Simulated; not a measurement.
# Ionising scandium step by step, Sc to Sc²⁰⁺

Wanted: the ionisation ladder of scandium and its errors against NIST. The LB94 potential has no energy functional, so minus the highest eigenvalue is the estimate.

Program: a radial shooting solver on a logarithmic mesh, Libxc functionals. Level of theory: non-relativistic Kohn-Sham, LB94 model potential, spin-polarised, spherical densities, point nucleus; open shells are filled with parallel spins first. These are calculated values, not measurements, unless marked.

### 1 The system

| Item | Value |
| --- | --- |
| element | scandium (Z = 21) |
| charges | 0 to 20 |
| first configuration | [Ar] 3d1 4s2 |
| last configuration | 1s1 |

The outer shells:

Sc
```
[Ar] core
3d [↑ ][  ][  ][  ][  ]
4s [↑↓]
```

Sc²⁰⁺
```
1s [↑ ]
```

LB94 adds a gradient term to the LDA potential that gives it a −1/r tail. It is a model potential with no energy functional, so Etot and Exc are not given.

### 2 Sc, [Ar] 3d1 4s2

Input:

```text
Z 21
configuration [Ar] 3d1 4s2
relativity non-relativistic
functional lda,pw
model_potential LB94
spin polarised
nucleus point
```

### 3 Sc⁺, [Ar] 3d1 4s1

Input:

```text
Z 21
configuration [Ar] 3d1 4s1
relativity non-relativistic
functional lda,pw
model_potential LB94
spin polarised
nucleus point
```

### 4 Sc²⁺, [Ar] 3d1

Input:

```text
Z 21
configuration [Ar] 3d1
relativity non-relativistic
functional lda,pw
model_potential LB94
spin polarised
nucleus point
```

### 5 Sc³⁺, [Ar]

Settings, as their differences from step 4:

```diff
@@ -1,3 +1,3 @@
 Z 21
-configuration [Ar] 3d1
+configuration [Ar]
 relativity non-relativistic
```

### 6 Sc⁴⁺, [Ne] 3s2 3p5

Settings, as their differences from step 5:

```diff
@@ -1,3 +1,3 @@
 Z 21
-configuration [Ar]
+configuration [Ne] 3s2 3p5
 relativity non-relativistic
```

### 7 Sc⁵⁺, [Ne] 3s2 3p4

Input:

```text
Z 21
configuration [Ne] 3s2 3p4
relativity non-relativistic
functional lda,pw
model_potential LB94
spin polarised
nucleus point
```

### 8 Sc⁶⁺, [Ne] 3s2 3p3

Input:

```text
Z 21
configuration [Ne] 3s2 3p3
relativity non-relativistic
functional lda,pw
model_potential LB94
spin polarised
nucleus point
```

### 9 Sc⁷⁺, [Ne] 3s2 3p2

Input:

```text
Z 21
configuration [Ne] 3s2 3p2 4s0 3d0
relativity non-relativistic
functional lda,pw
model_potential LB94
spin polarised
nucleus point
```

### 10 Sc⁸⁺, [Ne] 3s2 3p1

Input:

```text
Z 21
configuration [Ne] 3s2 3p1
relativity non-relativistic
functional lda,pw
model_potential LB94
spin polarised
nucleus point
```

### 11 Sc⁹⁺, [Ne] 3s2

Input:

```text
Z 21
configuration [Ne] 3s2
relativity non-relativistic
functional lda,pw
model_potential LB94
spin polarised
nucleus point
```

### 12 Sc¹⁰⁺, [Ne] 3s1

Settings, as their differences from step 11:

```diff
@@ -1,3 +1,3 @@
 Z 21
-configuration [Ne] 3s2
+configuration [Ne] 3s1
 relativity non-relativistic
```

### 13 Sc¹¹⁺, [Ne]

Settings, as their differences from step 12:

```diff
@@ -1,3 +1,3 @@
 Z 21
-configuration [Ne] 3s1
+configuration [Ne]
 relativity non-relativistic
```

### 14 Sc¹²⁺, [He] 2s2 2p5

Settings, as their differences from step 13:

```diff
@@ -1,3 +1,3 @@
 Z 21
-configuration [Ne]
+configuration [He] 2s2 2p5
 relativity non-relativistic
```

### 15 Sc¹³⁺, [He] 2s2 2p4

Input:

```text
Z 21
configuration [He] 2s2 2p4
relativity non-relativistic
functional lda,pw
model_potential LB94
spin polarised
nucleus point
```

### 16 Sc¹⁴⁺, [He] 2s2 2p3

Input:

```text
Z 21
configuration [He] 2s2 2p3
relativity non-relativistic
functional lda,pw
model_potential LB94
spin polarised
nucleus point
```

### 17 Sc¹⁵⁺, [He] 2s2 2p2

Input:

```text
Z 21
configuration [He] 2s2 2p2 3s0 3p0
relativity non-relativistic
functional lda,pw
model_potential LB94
spin polarised
nucleus point
```

### 18 Sc¹⁶⁺, [He] 2s2 2p1

Input:

```text
Z 21
configuration [He] 2s2 2p1
relativity non-relativistic
functional lda,pw
model_potential LB94
spin polarised
nucleus point
```

### 19 Sc¹⁷⁺, [He] 2s2

Input:

```text
Z 21
configuration [He] 2s2
relativity non-relativistic
functional lda,pw
model_potential LB94
spin polarised
nucleus point
```

### 20 Sc¹⁸⁺, [He] 2s1

Settings, as their differences from step 19:

```diff
@@ -1,3 +1,3 @@
 Z 21
-configuration [He] 2s2
+configuration [He] 2s1
 relativity non-relativistic
```

### 21 Sc¹⁹⁺, [He]

Settings, as their differences from step 20:

```diff
@@ -1,3 +1,3 @@
 Z 21
-configuration [He] 2s1
+configuration [He]
 relativity non-relativistic
```

### 22 Sc²⁰⁺, 1s1

Settings, as their differences from step 21:

```diff
@@ -1,3 +1,3 @@
 Z 21
-configuration [He]
+configuration 1s1 2s0 2p0
 relativity non-relativistic
```

What does the calculation give? Wanted: for each run, species; configuration; −ε(HOMO); NIST; error.

The runs gave:

| species | configuration | −ε(HOMO) (eV) | NIST (eV) | error (%) |
| --- | --- | --- | --- | --- |
| Sc | [Ar] 3d1 4s2 | 6.821 | 6.561 (exp.) | +4.0 |
| Sc⁺ | [Ar] 3d1 4s1 | 13.855 | 12.800 (exp.) | +8.2 |
| Sc²⁺ | [Ar] 3d1 | 25.805 | 24.757 (exp.) | +4.2 |
| Sc³⁺ | [Ar] | 72.681 | 73.489 (exp.) | -1.1 |
| Sc⁴⁺ | [Ne] 3s2 3p5 | 91.385 | 91.95 (semi-emp.) | -0.6 |
| Sc⁵⁺ | [Ne] 3s2 3p4 | 111.14 | 110.68 (semi-emp.) | +0.4 |
| Sc⁶⁺ | [Ne] 3s2 3p3 | 134.84 | 138.0 (semi-emp.) | -2.3 |
| Sc⁷⁺ | [Ne] 3s2 3p2 | 156.75 | 158.1 (semi-emp.) | -0.8 |
| Sc⁸⁺ | [Ne] 3s2 3p1 | 179.57 | 180.0 (exp.) | -0.3 |
| Sc⁹⁺ | [Ne] 3s2 | 225.62 | 225.18 (semi-emp.) | +0.2 |
| Sc¹⁰⁺ | [Ne] 3s1 | 251.36 | 249.80 (semi-emp.) | +0.6 |
| Sc¹¹⁺ | [Ne] | 676.71 | 687.4 (exp.) | -1.5 |
| Sc¹²⁺ | [He] 2s2 2p5 | 748.16 | 758 (semi-emp.) | -1.3 |
| Sc¹³⁺ | [He] 2s2 2p4 | 821.15 | 833 (semi-emp.) | -1.4 |
| Sc¹⁴⁺ | [He] 2s2 2p3 | 915.72 | 927 (semi-emp.) | -1.2 |
| Sc¹⁵⁺ | [He] 2s2 2p2 | 996.02 | 1008.6 (semi-emp.) | -1.2 |
| Sc¹⁶⁺ | [He] 2s2 2p1 | 1077.6 | 1093.5 (semi-emp.) | -1.4 |
| Sc¹⁷⁺ | [He] 2s2 | 1197.0 | 1213.1 (semi-emp.) | -1.3 |
| Sc¹⁸⁺ | [He] 2s1 | 1275.8 | 1288.0 (theory) | -0.9 |
| Sc¹⁹⁺ | [He] | 5602.1 | 5674.9 (theory) | -1.3 |
| Sc²⁰⁺ | 1s1 | 5951.4 | 6033.8 (theory) | -1.4 |

**Reading.** Reference values: NIST Atomic Spectra Database (exp. measured, semi-emp. semi-empirical, theory a theoretical value adopted there). The steepest step, after dividing by the final charge, comes at Sc¹⁹⁺ in [He], where the value goes from 1275.8 to 5602.1 eV. There the highest level belongs to another shell. Against the measured or semi-empirical entries the eigenvalue estimates err by +0.2 % on average (signed), at worst +8.2 % (Sc⁺). Open shells are spherical and high-spin; term and fine-structure splittings are not resolved.

**Sources of the measured values.**

From NIST Atomic Spectra Database: ionisation energy of Sc 6.56149 eV; ionisation energy of Sc⁺ 12.7998 eV; ionisation energy of Sc²⁺ 24.7568 eV; ionisation energy of Sc³⁺ 73.4894 eV; ionisation energy of Sc⁸⁺ 180.03 ± 0.12 eV; ionisation energy of Sc¹¹⁺ 687.36 ± 0.12 eV.

Cost: 21 timed runs behind this took 0.02 to 2.7 s of wall time each (median 0.07 s), on one thread (processor not recorded).
